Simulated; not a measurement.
# Zn3CdS4: debugging inputs, part 2 of 2

This session on Zn3CdS4 sets out to alter the input in ways that users do by mistake, and trace each outcome to its cause.

DFT PBE, scalar-relativistic, plane waves, PAW.

The input of step 2, to which the differences refer:

```yaml
crystal:
  lattice:
    - [5.51101202, 0.0, 0.0]
    - [0.0, 5.51101202, 0.0]
    - [0.0, 0.0, 5.51101202]
  atoms:
    - { symbol: Zn, position: [0.0, 0.5, 0.5] }
    - { symbol: Zn, position: [0.5, 0.0, 0.5] }
    - { symbol: Zn, position: [0.5, 0.5, 0.0] }
    - { symbol: Cd, position: [0.0, 0.0, 0.0] }
    - { symbol: S, position: [0.26268019, 0.26268019, 0.26268019] }
    - { symbol: S, position: [0.73731981, 0.73731981, 0.26268019] }
    - { symbol: S, position: [0.26268019, 0.73731981, 0.73731981] }
    - { symbol: S, position: [0.73731981, 0.26268019, 0.73731981] }
basis:
  ecutwfc: 420
kpoints:
  mp_grid: { grid: [6, 6, 6] }
hamiltonian:
  xc: pbe
scf:
  occupations: { method: gaussian, width: 0.02 }
output:
  forces: true
  stress: true
  eigenvalues: true
  populations: true
  write_density: true
  write_potential: true
  elf: true
  volumetric_format: npy
```

## 5. Trial 3: the input is changed

Edit input.yaml of step 2 so:

```diff
@@ -15,3 +15,3 @@
 basis:
-  ecutwfc: 420
+  ecutwfc: 110
 kpoints:
@@ -22,2 +22,3 @@
   occupations: { method: gaussian, width: 0.02 }
+  max_iter: 81
 output:
@@ -26,6 +27 @@
   eigenvalues: true
-  populations: true
-  write_density: true
-  write_potential: true
-  elf: true
-  volumetric_format: npy
```

Command:

```
> dft run input.yaml --threads 2 --pin off --max-ram 4096MiB --backend cpu --events-out ev --progress --plain --runs-dir out
```

What it wrote:

```text
Warning: basis.ecutwfc = 110 eV is below the records' recommended 420 eV, and the density's cutoff is lower with it unless basis.ecutrho_ratio is high enough to keep the records' density cutoff: compare with a run at a higher cutoff
Warning: RAYON_NUM_THREADS=2 ignored (pool sized by the plan → 2); use --threads N
Engine: dft, aarch64-unknown-linux-gnu
Pseudopotentials: kind: paw
Pseudopotential: Zn, paw, valence charge 12, recommended cutoff 420 eV (normal), Zn.paw
Pseudopotential: Cd, paw, valence charge 20, recommended cutoff 420 eV (normal), Cd.paw
Pseudopotential: S, paw, valence charge 6, recommended cutoff 420 eV (normal), S.paw
Functional definition: PBE
  parameter kappa = 0.804
  parameter beta = 0.06672455060314922
  exchange = pbe_x(kappa = kappa, mu = beta*pi^2/3)
  correlation = pbe_c(beta = beta)
Crystal: 8 atoms, lattice volume = 167.376 Å³
Basis set: ecut = 110 eV, 461 PW (Γ), exchange–correlation on 40×40×40 points (8 copies of the dense FFT grid, shifted against one another)
Bands: 48, of which v1, the nominal top of the filled ones, is band 40 counted from 1 (39 counted from 0)
Symmetry: 24 space group operations
Space group: P-43m (ITA 215), of the structure as read, at distance tolerance 5.5e-5 Å
k-points: 20 of 216 (time reversal used)
Non-local potential: Zn, projectors of the file, l = 0: 2, l = 1: 2, l = 2: 3, l = 3: 1
Non-local potential: Cd, projectors of the file, l = 0: 3, l = 1: 2, l = 2: 2, l = 3: 1
Non-local potential: S, projectors of the file, l = 0: 2, l = 1: 2, l = 2: 2
PAW form: soft (Blöchl's): semilocal exchange-correlation on the pseudo side does not see the compensation charge
PAW one-centre angular grid: Zn, 590 points (default); XC on 64 Gauss nodes
PAW one-centre angular grid: Cd, 590 points (default); XC on 64 Gauss nodes
PAW one-centre angular grid: S, 110 points (default); XC on 64 Gauss nodes
Initial density: superposition of atomic densities (neutral atoms: chi_scale 0, normalization atom), corrected by the library's trained network
Initial wavefunctions: pseudopotential atomic-orbital guess
Functional: x = pbe(κ = 0.804, μ = 0.2195149727645171), c = pbe(β = 0.06672455060314922)
SCF iter   1: F=—  HF=-21462.559852 eV  |F-HF|=—  |Δ(HF+E_count)|=         —  Δρ=6.76e-1  dr2=5.07e2  ethr=1.77e-3  ⟨swp⟩=8.1  Hψ=3940  notcnv=0
preconditioner: auto → LDOS  [insulator: Δε(μ)=0.126 eV  Ē_g=8.063 eV  σ=0.020 eV  W_gap=0.80  n_scr=32 (ndim 8)  ℏωp=24.4 eV  f_vac=0.208  D(μ)=7.00/eV (n_scr^D=56)  ε∞_Penn≈10.1  β→1.0]
SCF iter   2: F=—  HF=-21205.796527 eV  |F-HF|=—  |Δ(HF+E_count)|=    2.57e2  Δρ=2.14e-1  dr2=5.79e1  ethr=1.77e-3  ⟨swp⟩=4.0  Hψ=3724  notcnv=0  defer=56
preconditioner: auto → Resta (q_TF=auto, 2.412 Å⁻¹)  ε∞=2.9  [insulator: Δε(μ)=1.153 eV  Ē_g=17.485 eV  σ=0.020 eV  W_gap=1.00  n_scr=32 (ndim 8)  ℏωp=24.4 eV  f_vac=0.242  D(μ)=0.00/eV (n_scr^D=0)  ε∞_Penn≈2.9  vacuum switching on, ρ_ref=2.2e-2 e/Å³  β→0.5]
SCF iter   3: F=—  HF=-21183.165356 eV  |F-HF|=—  |Δ(HF+E_count)|=    2.26e1  Δρ=4.98e-2  dr2=1.79e0  ethr=1.77e-3  ⟨swp⟩=3.8  Hψ=2353  notcnv=0  defer=53
automatic band count: iteration 3 solves 47 bands in place of 48: the levels show a gap, and the empty bands left out lie too high to hold charge; the band table lists the bands solved (type scf.n_extra_bands for more)
SCF iter   4: F=—  HF=-21183.997144 eV  |F-HF|=—  |Δ(HF+E_count)|=   8.32e-1  Δρ=1.71e-2  dr2=2.11e-1  ethr=1.77e-3  ⟨swp⟩=2.4  Hψ=1598  notcnv=0  defer=51
SCF iter   5: F=—  HF=-21184.364985 eV  |F-HF|=—  |Δ(HF+E_count)|=   3.68e-1  Δρ=2.19e-3  dr2=9.38e-3  ethr=2.64e-4  ⟨swp⟩=2.2  Hψ=1420  notcnv=0  defer=32
automatic band count: iteration 5 solves 46 bands in place of 47: the levels show a gap, and the empty bands left out lie too high to hold charge; the band table lists the bands solved (type scf.n_extra_bands for more)
SCF iter   6: F=—  HF=-21184.375049 eV  |F-HF|=—  |Δ(HF+E_count)|=   1.01e-2  Δρ=8.46e-4  dr2=1.00e-3  ethr=1.17e-5  ⟨swp⟩=2.0  Hψ=1207  notcnv=0  defer=32
SCF iter   7: F=—  HF=-21184.375974 eV  |F-HF|=—  |Δ(HF+E_count)|=   9.26e-4  Δρ=2.39e-4  dr2=1.07e-4  ethr=1.25e-6  ⟨swp⟩=2.6  Hψ=1611  notcnv=0  defer=32
SCF iter   8: F=—  HF=-21184.376058 eV  |F-HF|=—  |Δ(HF+E_count)|=   8.39e-5  Δρ=2.16e-5  dr2=5.34e-7  ethr=1.34e-7  ⟨swp⟩=2.0  Hψ=1309  notcnv=0  defer=32
SCF iter   9: F=—  HF=-21184.287341 eV  |F-HF|=—  |Δ(HF+E_count)|=   8.87e-2  Δρ=7.96e-5  dr2=8.16e-6  ethr=1.25e-10  ⟨swp⟩=12.3  Hψ=4693  notcnv=0
SCF iter  10: F=—  HF=-21184.287341 eV  |F-HF|=—  |Δ(HF+E_count)|=   5.65e-8  Δρ=7.82e-5  dr2=7.83e-6  ethr=6.68e-10  ⟨swp⟩=1.0  Hψ=888  notcnv=0
SCF iter  11: F=—  HF=-21184.287340 eV  |F-HF|=—  |Δ(HF+E_count)|=   1.33e-6  Δρ=2.96e-5  dr2=1.11e-6  ethr=6.68e-10  ⟨swp⟩=2.0  Hψ=1609  notcnv=0
SCF iter  12: F=—  HF=-21184.287340 eV  |F-HF|=—  |Δ(HF+E_count)|=   1.13e-7  Δρ=9.41e-6  dr2=1.14e-7  ethr=6.68e-10  ⟨swp⟩=2.1  Hψ=1187  notcnv=0
SCF iter  13: F=-21184.287340 eV  HF=-21184.287340 eV  |F-HF|=9.17e-10  |Δ(HF+E_count)|=   1.89e-8  Δρ=1.09e-6  dr2=1.55e-9  ethr=1.25e-10  ⟨swp⟩=4.0  Hψ=2744  notcnv=0
SCF 1 converged in 13 iterations: F = -21184.287340 eV  dr2 = 1.55e-9
SCF converged after 13 iterations
Free energy (F): -21184.287340 eV
Harris-Foulkes:  -21184.287340 eV  (|F-HF|=9.17e-10)
Internal energy: -21184.287197 eV  (E = F + TS)
E sigma→0 (E₀):  -21184.287268 eV
Entropy (-TS):   -0.000143 eV (-0.018 meV/atom)
Fermi energy:    6.169402 eV
--- Per-component energies (eV) ---
  E_band       = -1222.128087
  E_kinetic    = 1802.972606
  E_local      = -8532.954140  (includes V_loc(G=0)·N_el)
  E_nonlocal   = 1583.614087
  E_hartree    = 3182.919866
  E_xc         = -1089.848531
  E_vxc        = -873.733284  (∫ρ·V_xc dr)
  E_paw        = -11684.059185  (= ΣΔE_a)
  E_vpaw       = -1561.364621  (= ΣTr[D̂ρ^β])
  E_aug_tail   = -6.504057  (compensation charges beyond the density's cutoff)
  E_ewald      = -6440.427844
  E_smearing   = -0.000143  (= −TS)
  E_closure    = -0.000000  (closes the sum)
  Σ components = -21184.287340   (vs F -21184.287340, Δ=0.00e0)
--- Forces (eV/Å), atoms counted from 1 ---
  atom   1  Zn    -0.00000000     0.00000000     0.00000000
  atom   2  Zn    -0.00000000     0.00000000    -0.00000000
  atom   3  Zn    -0.00000000    -0.00000000     0.00000000
  atom   4  Cd    -0.00000000    -0.00000000    -0.00000000
  atom   5  S      1.30685706     1.30685706     1.30685706
  atom   6  S     -1.30685706    -1.30685706     1.30685706
  atom   7  S      1.30685706    -1.30685706    -1.30685706
  atom   8  S     -1.30685706     1.30685706    -1.30685706
  max |Σ_I F_I| component: 1.11e-15 eV/Å
--- Stress (GPa, compression-positive) ---
      -35.153672       0.000000       0.000000
        0.000000     -35.153672       0.000000
        0.000000      -0.000000     -35.153672
  P = ⅓ Tr σ = -35.1537 GPa (-351.537 kbar)
--- Band table (eV; the first three rows and the last of 20) ---
  k-point 0: bands = ["-133.5607", "-90.5993", "-90.5993", "-90.5993", "-18.1539", "-18.1539", "-18.1539", "-14.2401", "-13.9325", "-13.9325", "-13.3762", "-13.3762", "-13.3762", "-13.2058", "-13.2058", "-12.7447", "-12.4710", "-12.4710", "-12.4710", "-9.6349", "-9.6349", "-9.6349", "-9.5679", "-9.5679", "-6.8522", "-5.1587", "-5.1587", "-5.1587", "-0.0034", "0.1362", "0.1362", "3.7516", "3.7516", "3.7516", "3.9126", "3.9126", "3.9126", "5.9614", "6.1633", "6.1633", "6.1633", "8.2102", "9.3572", "9.3572", "9.7817", "9.7817"]
  k-point 1: bands = ["-131.9317", "-89.5352", "-89.5352", "-88.2474", "-16.2838", "-14.4521", "-14.4521", "-13.8433", "-13.5638", "-13.5227", "-13.1734", "-13.0961", "-13.0961", "-12.9641", "-12.8181", "-11.2673", "-10.9799", "-10.9799", "-10.6775", "-9.4485", "-8.3870", "-7.9503", "-7.9503", "-7.4739", "-6.7361", "-5.2935", "-5.0360", "-5.0360", "0.1641", "0.1817", "0.4478", "3.6792", "3.7582", "3.7582", "3.7653", "4.1016", "4.1016", "4.8745", "6.0303", "6.0303", "7.3554", "8.8268", "9.5838", "9.7819", "10.0041", "10.2504"]
  k-point 2: bands = ["-131.2724", "-88.8324", "-88.8324", "-87.7116", "-16.3235", "-14.8374", "-13.8065", "-13.8065", "-13.4411", "-13.0797", "-12.3764", "-11.9469", "-11.9469", "-11.9252", "-11.2713", "-10.8714", "-10.8714", "-10.8116", "-10.5000", "-8.0674", "-7.9732", "-7.6556", "-7.6556", "-6.9889", "-6.4873", "-5.7057", "-4.8923", "-4.8923", "0.2241", "0.3068", "1.2247", "3.2306", "3.5230", "3.6156", "3.6156", "3.8692", "4.3647", "4.3647", "5.5824", "5.5824", "8.4327", "9.1477", "9.9389", "10.4072", "10.4500", "11.3357"]
  k-point 19: bands = ["-130.9160", "-88.3135", "-88.3135", "-88.3135", "-12.9410", "-12.9410", "-12.9410", "-12.8526", "-12.8526", "-12.8526", "-12.8183", "-12.7757", "-12.7757", "-11.4823", "-11.4823", "-11.4823", "-11.1517", "-11.1517", "-11.1517", "-8.7322", "-8.7322", "-8.7322", "-6.9179", "-6.9179", "-5.7372", "-5.4582", "-5.4582", "-5.4582", "0.2715", "0.4293", "0.4293", "0.4293", "4.9269", "4.9269", "5.0734", "5.0734", "5.0734", "5.6954", "5.6954", "5.6954", "7.6296", "7.9057", "7.9057", "7.9057", "12.4867", "12.4867"]
```

It took 4.6 s on 2 threads of Arm Neoverse N1, shared host; peak memory 0.29 GiB.

**Diagnosis.** The run ends without an error, yet its numbers are not those of the crystal and state that were meant. The fault is a cutoff far under the potentials' need. The plane waves can't represent the pseudo-wavefunctions. It gives an energy at zero smearing 80.20 eV per atom above the sound run's, a pressure of -35.2 GPa against 2.0, a largest force of 2.26 eV/Å against 0.03 and no gap against 1.78 eV. Remedy: the recommended cutoff.

## 6. Trial 4: an altered input

Edit input.yaml of step 2 so:

```diff
@@ -2,5 +2,5 @@
   lattice:
-    - [5.51101202, 0.0, 0.0]
-    - [0.0, 5.51101202, 0.0]
-    - [0.0, 0.0, 5.51101202]
+    - [10.4143075379, 0.0, 0.0]
+    - [0.0, 10.4143075379, 0.0]
+    - [0.0, 0.0, 10.4143075379]
   atoms:
@@ -17,3 +17,3 @@
 kpoints:
-  mp_grid: { grid: [6, 6, 6] }
+  mp_grid: { grid: [2, 2, 2] }
 hamiltonian:
@@ -21,3 +21,4 @@
 scf:
-  occupations: { method: gaussian, width: 0.02 }
+  occupations: { method: gaussian, width: 0.1 }
+  max_iter: 50
 output:
@@ -26,6 +27 @@
   eigenvalues: true
-  populations: true
-  write_density: true
-  write_potential: true
-  elf: true
-  volumetric_format: npy
```

Command:

```
> dft run input.yaml --threads 2 --pin off --max-ram 4096MiB --backend cpu --events-out ev --progress --plain --runs-dir out
```

What it wrote, cut to the lines that bear on the results:

```text
Warning: RAYON_NUM_THREADS=2 ignored (pool sized by the plan → 2); use --threads N
[...]
Pseudopotentials: kind: paw
Pseudopotential: Zn, paw, valence charge 12, recommended cutoff 420 eV (normal), Zn.paw
Pseudopotential: Cd, paw, valence charge 20, recommended cutoff 420 eV (normal), Cd.paw
Pseudopotential: S, paw, valence charge 6, recommended cutoff 420 eV (normal), S.paw
Functional definition: PBE
[...]
Crystal: 8 atoms, lattice volume = 1129.513 Å³
Basis set: ecut = 420 eV, 22119 PW (Γ), exchange–correlation on 144×144×144 points (8 copies of the dense FFT grid, shifted against one another)
Bands: 48, of which v1, the nominal top of the filled ones, is band 40 counted from 1 (39 counted from 0)
Symmetry: 24 space group operations
Space group: P-43m (ITA 215), of the structure as read, at distance tolerance 1.0e-4 Å
k-points: 4 of 8
[...]
SCF converged after 13 iterations
Free energy (F): -21801.809643 eV
[...]
E sigma→0 (E₀):  -21801.650170 eV
Entropy (-TS):   -0.318946 eV (-39.868 meV/atom)
Fermi energy:    -4.262096 eV
[...]
--- Forces (eV/Å), atoms counted from 1 ---
  atom   1  Zn     0.00000000     0.00000000    -0.00000000
  atom   2  Zn     0.00000000    -0.00000000     0.00000000
  atom   3  Zn     0.00000000     0.00000000     0.00000000
  atom   4  Cd     0.00000000    -0.00000000     0.00000000
  atom   5  S      0.00028333     0.00028333     0.00028333
  atom   6  S     -0.00028333    -0.00028333     0.00028333
  atom   7  S      0.00028333    -0.00028333    -0.00028333
  atom   8  S     -0.00028333     0.00028333    -0.00028333
[...]
--- Stress (GPa, compression-positive) ---
       -0.580383      -0.000000       0.000000
        0.000000      -0.580383       0.000000
       -0.000000       0.000000      -0.580383
  P = ⅓ Tr σ = -0.5804 GPa (-5.804 kbar)
--- Band table (eV) ---
[...]
```

Run time: 17 s. Hardware: 2 threads of Arm Neoverse N1, shared host; peak memory 1.2 GiB.

**Diagnosis.** The run finishes without an error. The fault is lattice vectors in bohr read as angstrom. Every length is 1.89 times too long, so the atoms are nearly free. It gives an energy at zero smearing 3.03 eV per atom above the sound run's, a pressure of -0.6 GPa against 2.0, a largest force of 0.00 eV/Å against 0.03 and no gap against 1.78 eV. The cure is the vectors in angstrom.

## 7. Outcome

The summary covers parts 1 to 2.

| quantity | value |
| --- | --- |
| trial 1 | a smearing wider than the gap allows: converged, wrong result |
| trial 2 | an unconverged density accepted at the iteration limit: not converged |
| trial 3 | a cutoff far under the potentials' need: converged, wrong result |
| trial 4 | lattice vectors in bohr read as angstrom: converged, wrong result |

What this shows: Of the 4 altered inputs in this session: 1 not converged or ended by an error and 3 finished with a wrong result. Those that finish are the dangerous kind: their numbers look like results, and only the log's warnings or a comparison with a sound run give them away. The settings are coarse, so take the values as rough. Spin polarisation is off in the runs that give these values; a magnetic solution could lie lower.

These are semilocal Kohn-Sham gaps, which aren't the measured quantity. Such gaps usually fall short of the measured ones.
